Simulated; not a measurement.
# C4H3F3: single points with varied inputs, part 2 of 2

Gaussian basis; the settings change from run to run. Earlier steps stand in the parts before.

## Step 7: PBE0-DH/def2-TZVP

Options: coordinates scaled by 0.96.

in.yaml

```yaml
crystal:
  periodic: [false, false, false]
  atoms:
    - {symbol: F, position_ang: [-0.059167, -0.897696, -2.129269]}
    - {symbol: C, position_ang: [-0.072046, -0.507533, -0.932471]}
    - {symbol: C, position_ang: [-0.272670, -1.087620, 0.186921]}
    - {symbol: C, position_ang: [0.061865, 0.116158, 0.908821]}
    - {symbol: F, position_ang: [-0.883506, 0.584554, 1.702372]}
    - {symbol: C, position_ang: [0.165296, 0.803769, -0.409081]}
    - {symbol: F, position_ang: [1.327113, 1.348482, -0.695939]}
    - {symbol: H, position_ang: [-0.561680, -2.035121, 0.492175]}
    - {symbol: H, position_ang: [0.964642, 0.110554, 1.441751]}
    - {symbol: H, position_ang: [-0.589880, 1.515204, -0.562400]}
basis:
  gaussian: {orbitals: def2-TZVP}
hamiltonian: {xc: {name: PBE0-DH}}
```

Run with:

```
$ dft run in.yaml --threads 4 --pin off --events-out ev --progress --plain --max-ram 10444MiB
```

The log of the run (excerpt; [...] marks lines left out):

```text
Functional definition: PBE0-DH
  name "PBE0-DH"
  cite "Brémond & Adamo, J. Chem. Phys. 135, 024106 (2011) doi:10.1063/1.3604569"
  cite "Perdew, Burke & Ernzerhof, Phys. Rev. Lett. 77, 3865 (1996) doi:10.1103/PhysRevLett.77.3865"
[...]
1583 factors; integrals over basis functions are off by at most 9.2e-4 eV
[...]
mean field -12331.86146363 eV, -453.1875499527 hartree, gradient 4.4e-6 eV, S^2 0.000000; 0 other end points of the search recorded, 0 dependent functions left out
7 core orbitals not correlated: weight in the atoms' cores, before any rotation towards them, 1.000 or more for the frozen orbitals, at most 0.000 for the correlated occupied ones
reference -12331.86147899 eV, -453.1875505171 hartree; 20, 20 occupied and 208, 208 virtual orbitals, 1583 factors
second order -44.05596359 eV of doubles, -0.00000000 eV of singles
Total energy: -12337.36847444 eV, -453.3899288670 hartree
```

Run time: 5 s. Hardware: 4 threads of Arm Neoverse V2, shared host; peak memory 0.65 GiB.

## Step 8: B2GP-PLYP/def2-TZVP

Options: unrestricted orbitals, atoms shaken by 0.08 Å.

in.yaml

```yaml
crystal:
  periodic: [false, false, false]
  atoms:
    - {symbol: F, position_ang: [-0.098990, -1.051160, -2.220586]}
    - {symbol: C, position_ang: [-0.134502, -0.461788, -0.934226]}
    - {symbol: C, position_ang: [-0.216205, -1.132722, 0.313522]}
    - {symbol: C, position_ang: [0.001651, 0.092751, 0.908943]}
    - {symbol: F, position_ang: [-0.922646, 0.695188, 1.805637]}
    - {symbol: C, position_ang: [0.365458, 0.762974, -0.376502]}
    - {symbol: F, position_ang: [1.552067, 1.260622, -0.709671]}
    - {symbol: H, position_ang: [-0.654453, -2.234486, 0.540615]}
    - {symbol: H, position_ang: [0.953099, 0.196876, 1.553342]}
    - {symbol: H, position_ang: [-0.699930, 1.566841, -0.592062]}
basis:
  gaussian: {orbitals: def2-TZVP}
magnetization: {spin_polarized: true, initial_magnetization: 0}
hamiltonian: {xc: {name: B2GP-PLYP}}
output: {forces: true}
```

Launched as before.

The log of the run (excerpt; [...] marks lines left out):

```text
Functional definition: B2GP-PLYP
  name "B2GP-PLYP"
  cite "Karton, Tarnopolsky, Lamère, Schatz & Martin, J. Phys. Chem. A 112, 12868 (2008) doi:10.1021/jp801805p"
  cite "Becke, Phys. Rev. A 38, 3098 (1988) doi:10.1103/PhysRevA.38.3098"
  cite "Lee, Yang & Parr, Phys. Rev. B 37, 785 (1988) doi:10.1103/PhysRevB.37.785"
[...]
1591 factors; integrals over basis functions are off by at most 9.2e-4 eV
[...]
mean field -12322.26703072 eV, -452.8349610464 hartree, gradient 6.4e-6 eV, S^2 0.000000; 2 other end points of the search recorded, 0 dependent functions left out
7 core orbitals not correlated: weight in the atoms' cores, before any rotation towards them, 1.000 or more for the frozen orbitals, at most 0.000 for the correlated occupied ones
reference -12322.26714062 eV, -452.8349650852 hartree; 20, 20 occupied and 208, 208 virtual orbitals, 1591 factors
[...]
Atom 0 at    -0.098990    -1.051160    -2.220586 Å, force    -0.023778     1.796470     2.545109 eV/Å
Atom 1 at    -0.134502    -0.461788    -0.934226 Å, force     1.131080    -6.350093    -0.673741 eV/Å
Atom 2 at    -0.216205    -1.132722     0.313522 Å, force    -3.405488    -4.413917    -5.019784 eV/Å
Atom 3 at     0.001651     0.092751     0.908943 Å, force     4.711670     3.773072     6.789716 eV/Å
Atom 4 at    -0.922646     0.695188     1.805637 Å, force    -0.143123    -0.559307    -1.376201 eV/Å
Atom 5 at     0.365458     0.762974    -0.376502 Å, force    -6.312315     4.487978    -2.346518 eV/Å
Atom 6 at     1.552067     1.260622    -0.709671 Å, force     0.198260     0.014835     0.405460 eV/Å
Atom 7 at    -0.654453    -2.234486     0.540615 Å, force     1.199281     3.199558    -0.161069 eV/Å
Atom 8 at     0.953099     0.196876     1.553342 Å, force    -1.060880    -0.627659    -0.726518 eV/Å
Atom 9 at    -0.699930     1.566841    -0.592062 Å, force     3.705293    -1.320937     0.563546 eV/Å
Dipole moment:     0.006907    -0.212874     0.089193 e Å
```


Largest force 9.085 eV/Å, dipole 1.11 D, ⟨S²⟩ 0.000.

## Step 9: HSE06/def2-mTZVPP

Options: multiplicity 3, atoms shaken by 0.08 Å, D3(BJ) dispersion.

in.yaml

```yaml
crystal:
  periodic: [false, false, false]
  atoms:
    - {symbol: F, position_ang: [-0.147956, -0.892240, -2.361302]}
    - {symbol: C, position_ang: [-0.243795, -0.626792, -0.961774]}
    - {symbol: C, position_ang: [-0.376889, -1.053696, 0.221028]}
    - {symbol: C, position_ang: [0.052663, 0.244159, 1.008056]}
    - {symbol: F, position_ang: [-0.998898, 0.466545, 1.735022]}
    - {symbol: C, position_ang: [0.195759, 0.896186, -0.459037]}
    - {symbol: F, position_ang: [1.324901, 1.323558, -0.725305]}
    - {symbol: H, position_ang: [-0.685458, -2.182730, 0.534115]}
    - {symbol: H, position_ang: [1.070625, 0.148655, 1.589422]}
    - {symbol: H, position_ang: [-0.562968, 1.547216, -0.674860]}
basis:
  gaussian: {orbitals: def2-mTZVPP}
magnetization: {spin_polarized: true, initial_magnetization: 2}
hamiltonian: {xc: {name: HSE06}, dispersion: d3bj}
output: {forces: true}
```

The command is unchanged.

The log of the run:

```text
Functional definition: HSE06
  name "HSE06"
  cite "Heyd, Scuseria & Ernzerhof, J. Chem. Phys. 118, 8207 (2003) doi:10.1063/1.1564060"
  cite "Krukau, Vydrov, Izmaylov & Scuseria, J. Chem. Phys. 125, 224106 (2006) doi:10.1063/1.2404663"
  cite "Heyd & Scuseria, J. Chem. Phys. 120, 7274 (2004) doi:10.1063/1.1668634"
  cite "Ernzerhof & Perdew, J. Chem. Phys. 109, 3313 (1998) doi:10.1063/1.476928"
  cite "Perdew, Burke & Ernzerhof, Phys. Rev. Lett. 77, 3865 (1996) doi:10.1103/PhysRevLett.77.3865"
  parent pbe
  parameter a = 0.25
  parameter omega = 0.11/bohr
  # The whole range is PBE's own exchange, as in plane waves. The composition of these papers is wPBEh.
  exchange = pbe_x - a*pbe_x_sr(omega) + a*exact_x_sr(omega)
  correlation = pbe_c
1399 factors; their error is unknown
96 factors; integrals over basis functions are off by at most 2.4e-7 eV
mean field evaluation 1: about -12320.4231 eV, gradient 4.1e1 eV
mean field evaluation 2: about -12300.7618 eV, gradient 6.8e1 eV
mean field evaluation 4: about -12328.5922 eV, gradient 1.3e1 eV
mean field evaluation 8: about -12329.4637 eV, gradient 4.4e-1 eV
mean field evaluation 16: about -12329.4896 eV, gradient 9.2e-3 eV
mean field -12329.48955668 eV, -453.1003839797 hartree, gradient 7.2e-5 eV, S^2 2.010464; 2 other end points of the search recorded, 0 dependent functions left out
the calculation of the forces begins
reference -12329.48958830 eV, -453.1003851419 hartree; 28, 26 occupied and 135, 137 virtual orbitals, 1399 factors
Total energy: -12329.60691072 eV, -453.1046966611 hartree
Atom 0 at    -0.147956    -0.892240    -2.361302 Å, force     0.488321    -0.996983     3.036666 eV/Å
Atom 1 at    -0.243795    -0.626792    -0.961774 Å, force     1.512899    10.571298   -15.502320 eV/Å
Atom 2 at    -0.376889    -1.053696     0.221028 Å, force    -1.162299    -9.822799    13.955525 eV/Å
Atom 3 at     0.052663     0.244159     1.008056 Å, force     3.130554    -3.753536    -2.630664 eV/Å
Atom 4 at    -0.998898     0.466545     1.735022 Å, force    -1.879315     2.028048     2.199382 eV/Å
Atom 5 at     0.195759     0.896186    -0.459037 Å, force    -4.690362    -6.056156     2.036162 eV/Å
Atom 6 at     1.324901     1.323558    -0.725305 Å, force     5.899229     2.234227    -1.499321 eV/Å
Atom 7 at    -0.685458    -2.182730     0.534115 Å, force     0.744807     3.068648    -0.209468 eV/Å
Atom 8 at     1.070625     0.148655     1.589422 Å, force    -1.892671     0.558741    -0.811229 eV/Å
Atom 9 at    -0.562968     1.547216    -0.674860 Å, force    -2.151163     2.168513    -0.574732 eV/Å
Dipole moment:     0.061902    -0.020482     0.251498 e Å
```

Run time: 5.5 s. Hardware: 4 threads of Arm Neoverse V2, shared host; peak memory 0.58 GiB.

Largest force 18.825 eV/Å, dipole 1.25 D, ⟨S²⟩ 2.010.

## Step 10: SPW92/cc-pVTZ-DK

in.yaml

```yaml
crystal:
  periodic: [false, false, false]
  atoms:
    - {symbol: F, position_ang: [-0.061633, -0.935100, -2.217988]}
    - {symbol: C, position_ang: [-0.075048, -0.528680, -0.971324]}
    - {symbol: C, position_ang: [-0.284031, -1.132937, 0.194710]}
    - {symbol: C, position_ang: [0.064443, 0.120998, 0.946688]}
    - {symbol: F, position_ang: [-0.920318, 0.608910, 1.773304]}
    - {symbol: C, position_ang: [0.172183, 0.837259, -0.426126]}
    - {symbol: F, position_ang: [1.382409, 1.404669, -0.724937]}
    - {symbol: H, position_ang: [-0.585083, -2.119918, 0.512682]}
    - {symbol: H, position_ang: [1.004836, 0.115161, 1.501824]}
    - {symbol: H, position_ang: [-0.614459, 1.578338, -0.585833]}
basis:
  gaussian: {orbitals: cc-pVTZ-DK}
hamiltonian: {xc: {name: SPW92}}
output: {forces: true}
```

The command is unchanged.

The log of the run (excerpt; [...] marks lines left out):

```text
Functional definition: SPW92
  name "SPW92"
  cite "Dirac, Proc. Camb. Phil. Soc. 26, 376 (1930) doi:10.1017/S0305004100016108"
  cite "Slater, Phys. Rev. 81, 385 (1951) doi:10.1103/PhysRev.81.385"
  cite "Perdew & Wang, Phys. Rev. B 45, 13244 (1992) doi:10.1103/PhysRevB.45.13244"
[...]
1278 factors; their error is unknown
[...]
mean field -12268.95173679 eV, -450.8756601329 hartree, gradient 6.1e-5 eV, S^2 0.000000; 0 other end points of the search recorded, 0 dependent functions left out
[...]
reference -12268.95176492 eV, -450.8756611666 hartree; 27, 27 occupied and 225, 225 virtual orbitals, 1278 factors
Total energy: -12268.95176492 eV, -450.8756611666 hartree
Relativity: scalar
Atom 0 at    -0.061633    -0.935100    -2.217988 Å, force     0.018433     0.028060     0.088736 eV/Å
Atom 1 at    -0.075048    -0.528680    -0.971324 Å, force     0.036586     0.217515    -0.175449 eV/Å
Atom 2 at    -0.284031    -1.132937     0.194710 Å, force     0.084864     0.277894     0.157612 eV/Å
Atom 3 at     0.064443     0.120998     0.946688 Å, force    -0.463722    -0.043906    -0.236758 eV/Å
Atom 4 at    -0.920318     0.608910     1.773304 Å, force     0.053938    -0.047931    -0.088700 eV/Å
Atom 5 at     0.172183     0.837259    -0.426126 Å, force     0.398798    -0.306404    -0.004291 eV/Å
Atom 6 at     1.382409     1.404669    -0.724937 Å, force    -0.067875    -0.051965     0.015044 eV/Å
Atom 7 at    -0.585083    -2.119918     0.512682 Å, force    -0.104527    -0.307561     0.111944 eV/Å
Atom 8 at     1.004836     0.115161     1.501824 Å, force     0.341866     0.010449     0.128327 eV/Å
Atom 9 at    -0.614459     1.578338    -0.585833 Å, force    -0.298361     0.223848     0.003536 eV/Å
Dipole moment:    -0.057906    -0.216948     0.046935 e Å
```

Wall time 1.7 s (4 threads of Arm Neoverse V2, shared host).

Largest force 0.523 eV/Å, dipole 1.10 D.

## Step 11: The runs in one table

```
              level  charge  multiplicity  geometry  functions  energy (eV)   time
 revPBE/aug-pcseg-2       0             1   relaxed        391   -12346.840   44 s
       wB97X/6-31G*       0             1   relaxed        111   -12342.320  3.3 s
      wPBEh/cc-pVTZ       0             1   relaxed        252   -12338.550  2.6 s
     r2SCAN50/6-31G       0             1    scaled         69   -12337.981    6 s
  r2SCANh/def2-TZVP       0             1    shaken        235   -12343.113   18 s
  PBE0-DH/def2-TZVP       0             1    scaled        235   -12337.368    5 s
B2GP-PLYP/def2-TZVP       0             1    shaken        235   -12337.813   34 s
  HSE06/def2-mTZVPP       0             3    shaken        163   -12329.607  5.5 s
   SPW92/cc-pVTZ-DK       0             1   relaxed        252   -12268.952  1.7 s
```

## Step 12: What came out

This closing draws on all 2 parts.

```
                                         quantity                     value
                                             runs                         9
                                         quickest   SPW92/cc-pVTZ-DK, 1.7 s
                                          slowest  revPBE/aug-pcseg-2, 44 s
spread of total energies, same state and geometry                   77.9 eV
                  dipole, same state and geometry            1.06 to 1.10 D
```

What this shows: The jobs differ in tasks and options as well as level. Total energies at one charge and spin differ by 78 eV between levels, so only differences within one level mean anything. At the PBE0-D4/def2-TZVP geometry and in the same state, the sound runs without point charges leave forces up to 0.52 eV/Å (SPW92/cc-pVTZ-DK), against 9.9 eV/Å where the atoms were moved.
